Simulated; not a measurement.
**GaAs (Imm2): relaxation of cell and ions**

What cell does GaAs (Imm2) relax to? Aim: a relaxation of cell and ions, for GaAs (Imm2), run from a script.

Computed with the Python package of the program. Level of theory: DFT PBE, plane waves, PAW.

## (1) The structure

Symmetry: Imm2, No. 44, orthorhombic system. The conventional cell has a = 4.956 Å, b = 5.263 Å, c = 2.970 Å, α = 90.00°, β = 90.00°, γ = 90.00°. Ga (site symmetry mm2) has 4 As at 2.67 to 2.69 Å and 2 Ga at 2.97 Å as nearest neighbours. As (site symmetry mm2) is surrounded by 4 Ga at 2.67 to 2.69 Å and 2 As at 2.97 Å.

gaas.xyz, read by the script:

```xyz
2
Lattice="-2.47805 2.631704 1.484833 2.47805 -2.631704 1.484833 2.47805 2.631704 -1.484833" Properties=species:S:1:pos:R:3 pbc="T T T"
Ga    0.00000000    2.63170400    0.30309302
As    0.00000000    0.00000000    2.82835741
```

## (2) Script

vcrelax.py reads:

```python
# -*- coding: utf-8 -*-
"""Variable-cell relaxation of GaAs."""

import json

import dft as az
from ase.data import atomic_numbers
import numpy as np
import spglib

config = {
    "xc": "PBE",
    "occupations": "Fermi-Dirac",
    "smearing_width": 0.02,
    "tolerance": 1e-09,
    "fmax": 0.03,
}

def edges_and_angles(cell):
    cell = np.asarray(cell)
    a, b, c = np.linalg.norm(cell, axis=1)
    cosines = cell[1] @ cell[2] / (b * c), cell[0] @ cell[2] / (a * c), cell[0] @ cell[1] / (a * b)
    return (a, b, c, *np.degrees(np.arccos(cosines)))


def main():
    xtal = az.Crystal.from_extxyz("gaas.xyz")

    # every cell quantity that the symmetry leaves free
    setup = (
        xtal.calculation()
        .functional(config["xc"])
        .kpoints(8)
        .occupations(config["occupations"], width=config["smearing_width"])
        .scf(tolerance=config["tolerance"])
        .relax(force_tolerance=config["fmax"], cell=True, stress_tolerance=0.01)
    )
    done = setup.run(threads=1, events_out="events.ndjson")
    with open("events.ndjson") as stream:
        events = [json.loads(line) for line in stream]
    steps = [e["data"] for e in events if e["event"] == "relax_step"]
    summary = done.report
    print("step   energy (eV)     max comp. (eV/A)   P (GPa)  SCF")
    for s in steps:
        print(f"{s['step']:4d} {s['lagrangian_ev']:15.5f} {s['allowed_force_max_ev_ang']:12.4f} {s['pressure_gpa']:10.3f} {s['n_scf']:5d}")

    first, last = steps[0], steps[-1]
    symbols = [site.symbol for site in done.lattice.sites]
    print(f"energy gained {first['lagrangian_ev'] - last['lagrangian_ev']:.4f} eV in {len(steps) - 1} steps")
    for label, vectors in (("before", first["cell_ang"]), ("after", done.lattice.cell_ang)):
        print(label, "a b c (A) {:.4f} {:.4f} {:.4f}  angles {:.2f} {:.2f} {:.2f}".format(*edges_and_angles(vectors)), f" V = {abs(np.linalg.det(vectors)):.3f} A^3")
    print("final stress xx yy zz (GPa, compression positive):", np.round(np.diag(summary["stress_gpa"]), 3) + 0.0)

    change = np.array(last["positions_ang"]) @ np.linalg.inv(last["cell_ang"]) - np.array(first["positions_ang"]) @ np.linalg.inv(first["cell_ang"])
    moved = np.linalg.norm(change @ np.array(last["cell_ang"]), axis=1)
    print("displacement within the cell, strain taken out (A):", " ".join(f"{s}:{d:.3f}" for s, d in zip(symbols, moved)))

    print("atom   start x y z (A)              end x y z (A)")
    for symbol, a, b in zip(symbols, first["positions_ang"], last["positions_ang"]):
        print(f"{symbol:3s}", " ".join(f"{v:8.4f}" for v in a), "  ", " ".join(f"{v:8.4f}" for v in b))

    fractions = [site.position_frac for site in done.lattice.sites]
    numbers = [atomic_numbers[s] for s in symbols]
    for tolerance in (1e-3, 1e-2, 1e-1):
        print(f"space group at {tolerance} A:", spglib.get_spacegroup((done.lattice.cell_ang, fractions, numbers), symprec=tolerance))

    print(f"free energy      {summary['free_energy_ev']:.5f} eV")
    print(f"per atom         {summary['free_energy_ev'] / len(done.lattice.sites):.5f} eV")
    print(f"SCF iterations   {summary['n_iterations']}  (converged: {summary['converged']})")


if __name__ == "__main__":
    main()
```

## (3) Launch

Launch:

```console
> python vcrelax.py
```

Output, shortened:

```text
DeckWarning: basis.ecutwfc = 420 eV, auto-derived from the records' recommended cutoffs: set by Ga (normal level)
[...]
step   energy (eV)     max comp. (eV/A)   P (GPa)  SCF
   1     -8639.18398       0.0014     -0.233     9
   2     -8639.18564       0.0200      0.135     6
   3     -8639.18598       0.0159     -0.057     7
   4     -8639.18618       0.0044     -0.067     6
   5     -8639.18621       0.0003      0.000     5
   6     -8639.18621       0.0000     -0.000     4
   7     -8639.18617       0.0000      0.000     4
energy gained 0.0022 eV in 6 steps
before a b c (A) 3.9079 3.9079 3.9079  angles 101.29 95.33 135.34  V = 38.733 A^3
after a b c (A) 3.9094 3.9094 3.9094  angles 100.36 95.98 135.72  V = 38.600 A^3
final stress xx yy zz (GPa, compression positive): [ 0.001 -0.008  0.008]
displacement within the cell, strain taken out (A): Ga:0.034 As:0.034
atom   start x y z (A)              end x y z (A)
Ga   -0.0000   2.6317   0.3031     -0.0000   2.6164   0.3350
As    0.0000   0.0000   2.8284      0.0000  -0.0000   2.7720
space group at 0.001 A: Imm2 (44)
space group at 0.01 A: Imm2 (44)
space group at 0.1 A: Imm2 (44)
free energy      -8639.18617 eV
per atom         -4319.59309 eV
SCF iterations   4  (converged: True)
```

(Warnings from the package without file and line, shortened.)

Wall time 22 s (1 thread of AMD EPYC 9B14 (Zen 4), shared host); peak memory 0.5 GiB.

## (4) The run's own record

The report of the run holds:

| item | value |
| --- | --- |
| SCF cycles in all | 41 |
| k-points solved | 95 |
| plane waves | 753 |
| bands | 18 |
| valence electrons | 28 |
| free energy (eV) | -8639.18617 |
| Fermi level (eV) | 10.704 |
| lowest empty less highest filled level on the mesh, by band count (eV) | -4.389 |
| pressure (GPa; positive when compressed) | 0.00 |

## (5) Path of the relaxation

Relaxation path:

| step | energy from step 1 (eV/cell) | largest force component (eV/Å) | pressure (GPa) | volume (Å³) |
| --- | --- | --- | --- | --- |
| 1 | 0.0000 | 0.0014 | -0.23 | 38.73 |
| 2 | -0.0017 | 0.0199 | 0.13 | 38.50 |
| 3 | -0.0020 | 0.0159 | -0.06 | 38.62 |
| 4 | -0.0022 | 0.0044 | -0.07 | 38.64 |
| 5 | -0.0022 | 0.0003 | 0.00 | 38.60 |
| 6 | -0.0022 | 0.0000 | 0.00 | 38.60 |
| 7 | -0.0022 | 0.0000 | 0.00 | 38.60 |

Step 1 is the start. Step 7 repeats the geometry before it on a plane-wave basis chosen anew for that cell, so its energy need not be comparable with the rows above.

Lengths and angles in the start's conventional setting:

|  | before | after | change |
| --- | --- | --- | --- |
| a (Å) | 4.956 | 5.007 | +1.0 % |
| b (Å) | 5.263 | 5.233 | -0.6 % |
| c (Å) | 2.970 | 2.946 | -0.8 % |
| volume (Å³/atom) | 19.37 | 19.30 | -0.3 % |
| shortest distance (Å) | 2.669 | 2.666 | -0.1 % |
| space group (0.01 Å) | Imm2 | Imm2 | same |

The run keeps the 4 symmetry operations of the start, so it could not have lowered the symmetry.

## (6) Outcome

| quantity | value |
| --- | --- |
| free energy | -8639.1862 eV (-4319.5931 eV/atom) |
| moves of the relaxation | 5 |
| energy gained (ahead of the last change of basis) | 1.1 meV/atom |
| last largest force component | 0.0000 eV/Å |
| relaxed conventional cell | a = 5.007 Å, b = 5.233 Å, c = 2.946 Å, α = 90.00°, β = 90.00°, γ = 90.00° |
| space group at the end | Imm2 |

What this shows: Over 5 moves the cell shrank by 0.3 % in volume, and the space group stayed Imm2. What to keep in mind:
- The mesh is modest for a metal, so energies can be off by several to tens of meV an atom and pressures by half a GPa or more; differences at equal mesh fare better.
- Energies along a relaxation are free energies. Rows at an unchanged volume are solved on a plane-wave basis chosen afresh for that cell, so the energy jumps there and such rows are no steps of the walk.
- Edges and angles that the script prints are those of the cell as typed, here a primitive one.
- This cell is a computed structure, which may not be the phase found in nature.
